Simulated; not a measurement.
# TiSb: substituted relatives, part 2 of 3

The structure type of TiSb is kept and its elements are changed: Sb → P; Ti → Si. Wanted are volume, gap and formation energy of each.

DFT PBEsol, scalar-relativistic, plane waves, PAW. The steps go on from the part before.

## 7. Probe: one point at the start (SiSb)

The input, input.yaml:

```yaml
crystal:
  lattice:
    - [3.5320790094, 0.0, 0.0]
    - [-1.7660395047, 3.0588701503, 0.0]
    - [0.0, 0.0, 5.4855302921]
  atoms:
    - { symbol: Si, position: [0.0, 0.0, 0.0] }
    - { symbol: Si, position: [0.0, 0.0, 0.5] }
    - { symbol: Sb, position: [0.3333333333, 0.6666666667, 0.25] }
    - { symbol: Sb, position: [0.6666666667, 0.3333333333, 0.75] }
basis:
  ecutwfc: 420
kpoints:
  mp_grid: { grid: [6, 6, 4] }
hamiltonian:
  xc: pbesol
scf:
  occupations: { method: gaussian, width: 0.1 }
output:
  forces: true
  stress: true
  eigenvalues: true
```

Run with:

```console
dft run input.yaml --threads 1 --pin off --max-ram 2560MiB --backend cpu --events-out ev --progress --plain --runs-dir out
```

The program printed, cut to the lines that bear on the results:

```text
Warning: RAYON_NUM_THREADS=1 ignored (pool sized by the plan → 1); use --threads N
[...]
Pseudopotentials: kind: paw
Pseudopotential: Si, paw, valence charge 4, recommended cutoff 420 eV (normal), Si.paw
Pseudopotential: Sb, paw, valence charge 15, recommended cutoff 420 eV (normal), Sb.paw
Functional definition: PBEsol
[...]
Crystal: 4 atoms, lattice volume = 59.267 Å³
[...]
  atom   1  Si     0.00000000    -0.00000000     0.00000000
  atom   2  Si    -0.00000000    -0.00000000     0.00000000
  atom   3  Sb     0.00000000     0.00000000     0.00000000
  atom   4  Sb     0.00000000    -0.00000000     0.00000000
[...]
--- Stress (GPa, compression-positive) ---
       68.288948      -0.000000       0.000000
        0.000000      68.288948       0.000000
        0.000000       0.000000      79.827718
  P = ⅓ Tr σ = 72.1352 GPa (721.352 kbar)
--- Band table (eV; the first three rows and the last of 21) ---
[... band rows left out ...]
[...]
```

It took 2 s on 1 thread of Arm Neoverse V1, shared host; peak memory 0.32 GiB.

Read-out: pressure 72.1 GPa, largest force 0.00 eV/Å, gap on this mesh none (metal). With stress or forces this large, a rough relaxation on a coarse mesh goes ahead of the careful one.

## 8. Coarse relaxation (SiSb)

input.yaml: that of step 7 with these lines changed.

```diff
@@ -22 +22,6 @@
   eigenvalues: true
+relax:
+  adjacent_minimum: "off"
+  f_tol: 0.05
+  max_steps: 60
+  cell: { stress_tol: 0.5 }
```

Run with:

```console
dft run input.yaml --threads 1 --pin off --max-ram 2560MiB --backend cpu --events-out ev --progress --plain --runs-dir out
```

The program printed:

```text
Warning: RAYON_NUM_THREADS=1 ignored (pool sized by the plan → 1); use --threads N
[... 7 set-up lines as earlier in the session ...]
Crystal: 4 atoms, lattice volume = 59.267 Å³
Basis set: ecut = 420 eV, 1129 PW (Γ), exchange–correlation on 48×48×80 points (8 copies of the dense FFT grid, shifted against one another)
Bands: 23, of which v1, the nominal top of the filled ones, is band 19 counted from 1 (18 counted from 0)
[... 1 set-up line as earlier in the session ...]
Space group: P63/mmc (ITA 194), of the structure as read, at distance tolerance 3.9e-5 Å
k-points: 21 of 144
Non-local potential: Si, projectors of the file, l = 0: 2, l = 1: 2, l = 2: 2
Non-local potential: Sb, projectors of the file, l = 0: 2, l = 1: 2, l = 2: 2, l = 3: 2
[... 1 set-up line as earlier in the session ...]
PAW frozen core: Si, regenerated for the run's functional, and the local potential with it (the file was generated under x = pbe(κ = 0.804, μ = 0.2195149727645171), c = pbe(β = 0.06672455060314922))
PAW frozen core: Sb, regenerated for the run's functional, and the local potential with it (the file was generated under x = pbe(κ = 0.804, μ = 0.2195149727645171), c = pbe(β = 0.06672455060314922))
PAW one-centre angular grid: Si, 110 points (default); XC on 64 Gauss nodes
PAW one-centre angular grid: Sb, 590 points (default); XC on 64 Gauss nodes
[... 3 set-up lines as earlier in the session ...]
SCF iter   1: F=—  HF=-14053.260649 eV  |F-HF|=—  |Δ(HF+E_count)|=         —  Δρ=5.77e-3  dr2=2.05e-2  ethr=1.77e-3  ⟨swp⟩=7.0  Hψ=2508  notcnv=0
preconditioner: auto → Kerker (q_TF=auto, 2.533 Å⁻¹)  [metal: Δε(μ)=0.033 eV  Ē_g=21.517 eV  σ=0.100 eV  W_gap=0.18  n_scr=22 (ndim 8)  ℏωp=29.7 eV  f_vac=0.000  D(μ)=3.02/eV (n_scr^D=22)]
SCF iter   2: F=—  HF=-14053.255637 eV  |F-HF|=—  |Δ(HF+E_count)|=   5.01e-3  Δρ=3.62e-3  dr2=8.21e-3  ethr=5.39e-5  ⟨swp⟩=1.3  Hψ=695  notcnv=0
SCF iter   3: F=—  HF=-14053.252644 eV  |F-HF|=—  |Δ(HF+E_count)|=   2.99e-3  Δρ=6.62e-4  dr2=1.83e-4  ethr=2.16e-5  ⟨swp⟩=2.0  Hψ=656  notcnv=0
SCF iter   4: F=—  HF=-14053.252573 eV  |F-HF|=—  |Δ(HF+E_count)|=   7.16e-5  Δρ=2.87e-4  dr2=3.60e-5  ethr=4.80e-7  ⟨swp⟩=2.2  Hψ=844  notcnv=0
SCF iter   5: F=—  HF=-14053.252562 eV  |F-HF|=—  |Δ(HF+E_count)|=   1.10e-5  Δρ=6.45e-5  dr2=1.58e-6  ethr=9.48e-8  ⟨swp⟩=2.0  Hψ=876  notcnv=0
SCF iter   6: F=—  HF=-14053.252561 eV  |F-HF|=—  |Δ(HF+E_count)|=   7.65e-7  Δρ=1.66e-5  dr2=1.32e-7  ethr=4.17e-9  ⟨swp⟩=2.0  Hψ=864  notcnv=0
SCF iter   7: F=-14053.252561 eV  HF=-14053.252561 eV  |F-HF|=5.06e-9  |Δ(HF+E_count)|=   5.97e-8  Δρ=3.20e-6  dr2=4.99e-9  ethr=2.63e-10  ⟨swp⟩=5.8  Hψ=1847  notcnv=0
SCF 1 converged in 7 iterations: F = -14053.252561 eV  dr2 = 4.99e-9
relax step   1: F+E_penalty+E_count = -14053.25256069 eV  Δ(F+E_penalty+E_count) = +0.000e0 eV  max|allowed force component| = 7.401e-17 eV/Å  Δτ_max = 0.0000 Å  P = +72.135 GPa  Ω = 59.267 Å³  (7 SCF iters, dr2 threshold 1.00e-7 eV, accepted)
Crystal: 4 atoms, lattice volume = 67.292 Å³
Basis set: ecut = 420 eV, 1315 PW (Γ), exchange–correlation on 48×48×80 points (8 copies of the dense FFT grid, shifted against one another)
[... 2 set-up lines as earlier in the session ...]
iter 1 solved again at ethr=1.30e-4 eV; its pass at ethr=3.10e-3 eV (dr2=4.94e-2 eV) is discarded
SCF iter   1: F=—  HF=-14055.969734 eV  |F-HF|=—  |Δ(HF+E_count)|=         —  Δρ=7.22e-3  dr2=5.07e-2  ethr=1.30e-4  ⟨swp⟩=1.1  Hψ=3259  notcnv=0
preconditioner: auto → Kerker (q_TF=auto, 2.480 Å⁻¹)  [metal: Δε(μ)=0.046 eV  Ē_g=8.860 eV  σ=0.100 eV  W_gap=0.25  n_scr=22 (ndim 8)  ℏωp=19.2 eV  f_vac=0.000  D(μ)=1.26/eV (n_scr^D=2)]
SCF iter   2: F=—  HF=-14055.958539 eV  |F-HF|=—  |Δ(HF+E_count)|=   1.12e-2  Δρ=4.45e-3  dr2=1.91e-2  ethr=1.30e-4  ⟨swp⟩=1.1  Hψ=486  notcnv=0
SCF iter   3: F=—  HF=-14055.953402 eV  |F-HF|=—  |Δ(HF+E_count)|=   5.14e-3  Δρ=7.11e-4  dr2=4.14e-4  ethr=5.02e-5  ⟨swp⟩=2.0  Hψ=657  notcnv=0
SCF iter   4: F=—  HF=-14055.953354 eV  |F-HF|=—  |Δ(HF+E_count)|=   4.79e-5  Δρ=2.09e-4  dr2=4.80e-5  ethr=1.09e-6  ⟨swp⟩=1.7  Hψ=569  notcnv=0
SCF iter   5: F=—  HF=-14055.953331 eV  |F-HF|=—  |Δ(HF+E_count)|=   2.25e-5  Δρ=4.72e-5  dr2=1.51e-6  ethr=1.26e-7  ⟨swp⟩=2.1  Hψ=681  notcnv=0
SCF iter   6: F=-14055.953331 eV  HF=-14055.953331 eV  |F-HF|=5.60e-8  |Δ(HF+E_count)|=   2.53e-7  Δρ=1.13e-5  dr2=1.03e-7  ethr=1.05e-9  ⟨swp⟩=7.2  Hψ=2265  notcnv=0
SCF 2 converged in 6 iterations: F = -14055.953331 eV  dr2 = 1.03e-7
relax step   2: F+E_penalty+E_count = -14055.95333094 eV  Δ(F+E_penalty+E_count) = -2.701e0 eV  max|allowed force component| = 1.850e-17 eV/Å  Δτ_max = 0.0000 Å  P = +37.572 GPa  Ω = 67.292 Å³  energy of the carried Pulay correction = -3.566e-3 eV  (6 SCF iters, dr2 threshold 4.00e-7 eV, accepted)
Crystal: 4 atoms, lattice volume = 73.993 Å³
Basis set: ecut = 420 eV, 1461 PW (Γ), exchange–correlation on 48×48×80 points (8 copies of the dense FFT grid, shifted against one another)
iter 1 solved again at ethr=7.76e-5 eV; its pass at ethr=3.10e-3 eV (dr2=2.95e-2 eV) is discarded
SCF iter   1: F=—  HF=-14057.184349 eV  |F-HF|=—  |Δ(HF+E_count)|=         —  Δρ=5.07e-3  dr2=3.00e-2  ethr=7.76e-5  ⟨swp⟩=1.0  Hψ=3313  notcnv=0
preconditioner: auto → Kerker (q_TF=auto, 2.442 Å⁻¹)  [metal: Δε(μ)=0.048 eV  Ē_g=8.361 eV  σ=0.100 eV  W_gap=0.26  n_scr=22 (ndim 8)  ℏωp=18.3 eV  f_vac=0.000  D(μ)=0.60/eV (n_scr^D=2)]
SCF iter   2: F=—  HF=-14057.178126 eV  |F-HF|=—  |Δ(HF+E_count)|=   6.22e-3  Δρ=3.16e-3  dr2=1.17e-2  ethr=7.76e-5  ⟨swp⟩=1.1  Hψ=486  notcnv=0
SCF iter   3: F=—  HF=-14057.175018 eV  |F-HF|=—  |Δ(HF+E_count)|=   3.11e-3  Δρ=5.92e-4  dr2=3.69e-4  ethr=3.09e-5  ⟨swp⟩=2.0  Hψ=648  notcnv=0
SCF iter   4: F=—  HF=-14057.174993 eV  |F-HF|=—  |Δ(HF+E_count)|=   2.45e-5  Δρ=1.66e-4  dr2=3.29e-5  ethr=9.71e-7  ⟨swp⟩=1.7  Hψ=557  notcnv=0
SCF iter   5: F=—  HF=-14057.174991 eV  |F-HF|=—  |Δ(HF+E_count)|=   2.65e-6  Δρ=3.83e-5  dr2=8.79e-7  ethr=8.65e-8  ⟨swp⟩=3.0  Hψ=914  notcnv=0
SCF iter   6: F=-14057.174991 eV  HF=-14057.174991 eV  |F-HF|=1.44e-8  |Δ(HF+E_count)|=   2.46e-8  Δρ=9.19e-6  dr2=6.22e-8  ethr=1.05e-9  ⟨swp⟩=6.7  Hψ=2141  notcnv=0
SCF 3 converged in 6 iterations: F = -14057.174991 eV  dr2 = 6.22e-8
relax step   3: F+E_penalty+E_count = -14057.17499074 eV  Δ(F+E_penalty+E_count) = -1.222e0 eV  max|allowed force component| = 1.850e-16 eV/Å  Δτ_max = 0.0000 Å  P = +19.581 GPa  Ω = 73.993 Å³  energy of the carried Pulay correction = -6.231e-3 eV  (6 SCF iters, dr2 threshold 4.00e-7 eV, accepted)
[... from here on, the SCF cycles and remarks between the steps are left out ...]
relax step   4: F+E_penalty+E_count = -14057.77781060 eV  Δ(F+E_penalty+E_count) = -6.028e-1 eV  max|allowed force component| = 7.401e-17 eV/Å  Δτ_max = 0.0000 Å  P = +7.551 GPa  Ω = 80.866 Å³  energy of the carried Pulay correction = -8.708e-3 eV  (6 SCF iters, dr2 threshold 4.00e-7 eV, accepted)
relax step   5: F+E_penalty+E_count = -14057.92484154 eV  Δ(F+E_penalty+E_count) = -1.470e-1 eV  max|allowed force component| = 3.701e-17 eV/Å  Δτ_max = 0.0000 Å  P = +1.304 GPa  Ω = 85.309 Å³  energy of the carried Pulay correction = -1.021e-2 eV  (5 SCF iters, dr2 threshold 4.00e-7 eV, accepted)
relax step   6: F+E_penalty+E_count = -14057.92950185 eV  Δ(F+E_penalty+E_count) = -4.660e-3 eV  max|allowed force component| = 5.551e-17 eV/Å  Δτ_max = 0.0000 Å  P = +0.056 GPa  Ω = 86.534 Å³  energy of the carried Pulay correction = -1.060e-2 eV  (4 SCF iters, dr2 threshold 4.00e-7 eV, accepted)
relax step   7: F+E_penalty+E_count = -14058.00543857 eV  Δ(F+E_penalty+E_count) = -7.594e-2 eV  max|allowed force component| = 2.313e-17 eV/Å  Δτ_max = 0.0000 Å  P = +1.479 GPa  Ω = 86.534 Å³  stress off target by 2.74e0 GPa  SCF on the basis re-selected at this cell (its energy is not comparable with the rows above)  (5 SCF iters)
relax step   8: F+E_penalty+E_count = -14058.02065386 eV  Δ(F+E_penalty+E_count) = -1.522e-2 eV  max|allowed force component| = 5.089e-17 eV/Å  Δτ_max = 0.0000 Å  P = +0.360 GPa  Ω = 87.668 Å³  energy of the carried Pulay correction = -2.802e-4 eV  (4 SCF iters, dr2 threshold 4.00e-7 eV, accepted)
relax step   9: F+E_penalty+E_count = -14058.02363649 eV  Δ(F+E_penalty+E_count) = -2.983e-3 eV  max|allowed force component| = 8.095e-17 eV/Å  Δτ_max = 0.0000 Å  P = -0.011 GPa  Ω = 88.020 Å³  energy of the carried Pulay correction = -3.730e-4 eV  (4 SCF iters, dr2 threshold 4.00e-7 eV, accepted)
relax step  10: F+E_penalty+E_count = -14058.02611972 eV  Δ(F+E_penalty+E_count) = -2.483e-3 eV  max|allowed force component| = 1.480e-16 eV/Å  Δτ_max = 0.0000 Å  P = -0.106 GPa  Ω = 88.014 Å³  energy of the carried Pulay correction = -3.737e-4 eV  (6 SCF iters, accepted)
relax step  11: F+E_penalty+E_count = -14058.02019247 eV  Δ(F+E_penalty+E_count) = +5.927e-3 eV  max|allowed force component| = 7.170e-17 eV/Å  Δτ_max = 0.0000 Å  P = -0.481 GPa  Ω = 87.772 Å³  energy of the carried Pulay correction = -3.192e-4 eV  (7 SCF iters, rejected (line search))
relax step  12: F+E_penalty+E_count = -14058.02837305 eV  Δ(F+E_penalty+E_count) = -2.253e-3 eV  max|allowed force component| = 7.401e-17 eV/Å  Δτ_max = 0.0000 Å  P = -0.068 GPa  Ω = 87.820 Å³  energy of the carried Pulay correction = -3.250e-4 eV  (6 SCF iters, accepted)
relax step  13: F+E_penalty+E_count = -14058.02670291 eV  Δ(F+E_penalty+E_count) = +1.670e-3 eV  max|allowed force component| = 1.434e-16 eV/Å  Δτ_max = 0.0000 Å  P = +0.067 GPa  Ω = 87.217 Å³  energy of the carried Pulay correction = -1.783e-4 eV  (7 SCF iters, rejected (line search))
relax step  14: F+E_penalty+E_count = -14058.02960018 eV  Δ(F+E_penalty+E_count) = -1.227e-3 eV  max|allowed force component| = 7.401e-17 eV/Å  Δτ_max = 0.0000 Å  P = -0.027 GPa  Ω = 87.627 Å³  energy of the carried Pulay correction = -2.771e-4 eV  (6 SCF iters, accepted)
Basis set: ecut = 420 eV, 1703 PW (Γ), exchange–correlation on 54×54×96 points (8 copies of the dense FFT grid, shifted against one another)
iter 1 solved again at ethr=3.08e-7 eV; its pass at ethr=3.10e-3 eV (dr2=1.17e-4 eV) is discarded
SCF iter   1: F=—  HF=-14058.029967 eV  |F-HF|=—  |Δ(HF+E_count)|=         —  Δρ=4.43e-5  dr2=1.72e-7  ethr=3.08e-7  ⟨swp⟩=3.0  Hψ=3604  notcnv=0
preconditioner: auto → Kerker (q_TF=auto, 2.374 Å⁻¹)  [metal: Δε(μ)=0.077 eV  Ē_g=7.496 eV  σ=0.100 eV  W_gap=0.41  n_scr=22 (ndim 8)  ℏωp=16.8 eV  f_vac=0.000  D(μ)=2.96/eV (n_scr^D=22)]
SCF iter   2: F=—  HF=-14058.029967 eV  |F-HF|=—  |Δ(HF+E_count)|=   4.79e-8  Δρ=2.35e-5  dr2=4.89e-8  ethr=4.53e-10  ⟨swp⟩=2.6  Hψ=911  notcnv=0
SCF iter   3: F=-14058.029967 eV  HF=-14058.029967 eV  |F-HF|=2.07e-10  |Δ(HF+E_count)|=   2.45e-7  Δρ=1.51e-6  dr2=5.42e-10  ethr=1.05e-11  ⟨swp⟩=5.3  Hψ=2314  notcnv=0
SCF 15 converged in 3 iterations: F = -14058.029967 eV  dr2 = 5.42e-10
relax step  15: F+E_penalty+E_count = -14058.02996717 eV  Δ(F+E_penalty+E_count) = -3.670e-4 eV  max|allowed force component| = 6.245e-17 eV/Å  Δτ_max = 0.0000 Å  P = -0.030 GPa  Ω = 87.627 Å³  stress off target by 1.07e-1 GPa  SCF on the basis re-selected at this cell (its energy is not comparable with the rows above)  (3 SCF iters)
basis re-selected at this cell: Δ(F+E_penalty+E_count) = -3.670e-4 eV, ΔP = -0.003 GPa vs the last step (what re-selecting the basis moved, of the pressure what is left beyond the Pulay correction that the steps carried, after the strain that the cell walked since its last selection, with what the two solves' SCF thresholds leave and, on support functions, any second-order correction that the steps lacked; it is no measure of the basis error at this ecutwfc). The dense FFT grid was sized anew with the basis: this SCF ran on 27×27×48 points, the steps before it on 27×27×45, so part of this shift can come from that change (see relax.cell in the input reference). This SCF's stress stands 1.07e-1 GPa from its target on what of the cell is left free (relax.cell.stress_tol is 5.00e-1 GPa) and its largest allowed force component is 6.25e-17 eV/Å (relax.f_tol is 5.00e-2 eV/Å): within both
SCF converged after 3 iterations
Free energy (F): -14058.029967 eV
Harris-Foulkes:  -14058.029967 eV  (|F-HF|=2.07e-10)
Internal energy: -14058.015178 eV  (E = F + TS)
E sigma→0 (E₀):  -14058.022573 eV
Entropy (-TS):   -0.014789 eV (-3.697 meV/atom)
Fermi energy:    10.198224 eV
--- Per-component energies (eV) ---
  E_band       = -285.049325
  E_kinetic    = 495.384704
  E_local      = -3271.157781  (includes V_loc(G=0)·N_el)
  E_nonlocal   = 781.705484
  E_hartree    = 1496.456622
  E_xc         = -385.398726
  E_vxc        = -288.293251  (∫ρ·V_xc dr)
  E_paw        = -9998.021976  (= ΣΔE_a)
  E_vpaw       = -995.601961  (= ΣTr[D̂ρ^β])
  E_aug_tail   = 0.000011  (compensation charges beyond the density's cutoff)
  E_ewald      = -3177.710351
  E_core_change = 0.726835  (= ΣΔE_core)
  E_smearing   = -0.014789  (= −TS)
  E_closure    = 0.000000  (closes the sum)
  Σ components = -14058.029967   (vs F -14058.029967, Δ=0.00e0)
--- Forces (eV/Å), atoms counted from 1 ---
  atom   1  Si     0.00000000     0.00000000     0.00000000
  atom   2  Si     0.00000000     0.00000000     0.00000000
  atom   3  Sb    -0.00000000     0.00000000     0.00000000
  atom   4  Sb    -0.00000000    -0.00000000     0.00000000
  max |Σ_I F_I| component: 2.78e-17 eV/Å
--- Stress (GPa, compression-positive) ---
       -0.099249       0.000000       0.000000
       -0.000000      -0.099249       0.000000
        0.000000       0.000000       0.107008
  P = ⅓ Tr σ = -0.0305 GPa (-0.305 kbar)
--- Band table (eV; the first three rows and the last of 21) ---
  k-point 0: bands = ["-18.6969", "-18.6969", "-18.6960", "-18.6960", "-18.6829", "-18.6829", "-18.6794", "-18.6773", "-18.6773", "-18.6749", "-2.8548", "-0.3716", "1.0147", "8.7087", "8.8132", "9.5912", "9.5912", "10.6025", "10.6025", "12.0285", "12.0285", "12.5487", "13.5894"]
  k-point 1: bands = ["-18.6969", "-18.6969", "-18.6962", "-18.6962", "-18.6820", "-18.6820", "-18.6788", "-18.6780", "-18.6780", "-18.6755", "-2.6637", "-1.1874", "2.1961", "6.4684", "9.7057", "9.7057", "10.4046", "10.4046", "10.4102", "12.1097", "12.2407", "12.2407", "13.7082"]
  k-point 2: bands = ["-18.6967", "-18.6967", "-18.6967", "-18.6967", "-18.6799", "-18.6799", "-18.6799", "-18.6799", "-18.6771", "-18.6771", "-2.0960", "-2.0960", "4.1836", "4.1836", "10.0173", "10.0173", "10.0173", "10.0173", "11.3434", "11.3434", "12.8333", "12.8333", "12.8333"]
  k-point 20: bands = ["-18.6885", "-18.6885", "-18.6875", "-18.6875", "-18.6870", "-18.6870", "-18.6845", "-18.6845", "-18.6645", "-18.6645", "0.9484", "0.9484", "2.2162", "2.2162", "4.8503", "4.8503", "8.3407", "8.3407", "9.2296", "9.2296", "10.7155", "10.7155", "16.6592"]
--- Relaxed structure (13 steps of the walk, 11 accepted, 2 SCFs on fresh bases) ---
  F+E_penalty+E_count = -14058.02996717 eV   max|allowed force component| = 6.245e-17 eV/Å   (the final SCF, on the basis selected at the relaxed cell)
  cell:  # Å, volume = 87.6272 Å³
    - [3.833579602143023, 2.3263386833941925e-34, 0.0]
    - [-1.9167898010715114, 3.319977322885699, 0.0]
    - [0.0, 0.0, 6.884923060111198]
  atoms:
    - { symbol: Si, position: [-4.917277194892466e-34, -1.6416884731797686e-34, 9.143040501902665e-38] }
    - { symbol: Si, position: [-5.214194350749718e-34, -2.9156879175350055e-34, 0.49999999999999994] }
    - { symbol: Sb, position: [0.33333333333333337, 0.6666666666666669, 0.24999999999999997] }
    - { symbol: Sb, position: [0.6666666666666667, 0.33333333333333337, 0.7499999999999998] }
```

Run time: 36 s. Hardware: 1 thread of Arm Neoverse V1, shared host; peak memory 0.35 GiB.

The steps of the relaxation:

| step | E - E(step 1) (eV/cell) | largest force component (eV/Å) | pressure (GPa) | volume (Å³) |
| --- | --- | --- | --- | --- |
| 1 | 0.0000 | 0.0000 | 72.14 | 59.27 |
| 2 | -2.7008 | 0.0000 | 37.57 | 67.29 |
| 3 | -3.9224 | 0.0000 | 19.58 | 73.99 |
| 4 | -4.5253 | 0.0000 | 7.55 | 80.87 |
| 5 | -4.6723 | 0.0000 | 1.30 | 85.31 |
| 6 | -4.6769 | 0.0000 | 0.06 | 86.53 |
| 7 | -4.7529 | 0.0000 | 1.48 | 86.53 |
| 8 | -4.7681 | 0.0000 | 0.36 | 87.67 |
| 9 | -4.7711 | 0.0000 | -0.01 | 88.02 |
| 10 | -4.7736 | 0.0000 | -0.11 | 88.01 |
| 11 | -4.7676 | 0.0000 | -0.48 | 87.77 |
| 12 | -4.7758 | 0.0000 | -0.07 | 87.82 |
| 13 | -4.7741 | 0.0000 | 0.07 | 87.22 |
| 14 | -4.7770 | 0.0000 | -0.03 | 87.63 |
| 15 | -4.7774 | 0.0000 | -0.03 | 87.63 |

Step 1 is the start. Steps 7, 15 each repeat the geometry before them on a plane-wave basis chosen anew, so the energy can jump there without any move. Steps 11, 13 were tried and not accepted.

|  | before | after | change |
| --- | --- | --- | --- |
| a (Å) | 3.532 | 3.834 | +8.5 % |
| b (Å) | 3.532 | 3.834 | +8.5 % |
| c (Å) | 5.486 | 6.885 | +25.5 % |
| volume (Å³/atom) | 14.82 | 21.91 | +47.9 % |
| shortest distance (Å) | 2.457 | 2.804 | +14.1 % |
| space group (0.01 Å) | P6_3/mmc | P6_3/mmc | same |

The run keeps the 24 symmetry operations of the start, so it could not have lowered the symmetry.

[end of part 2 of 3]
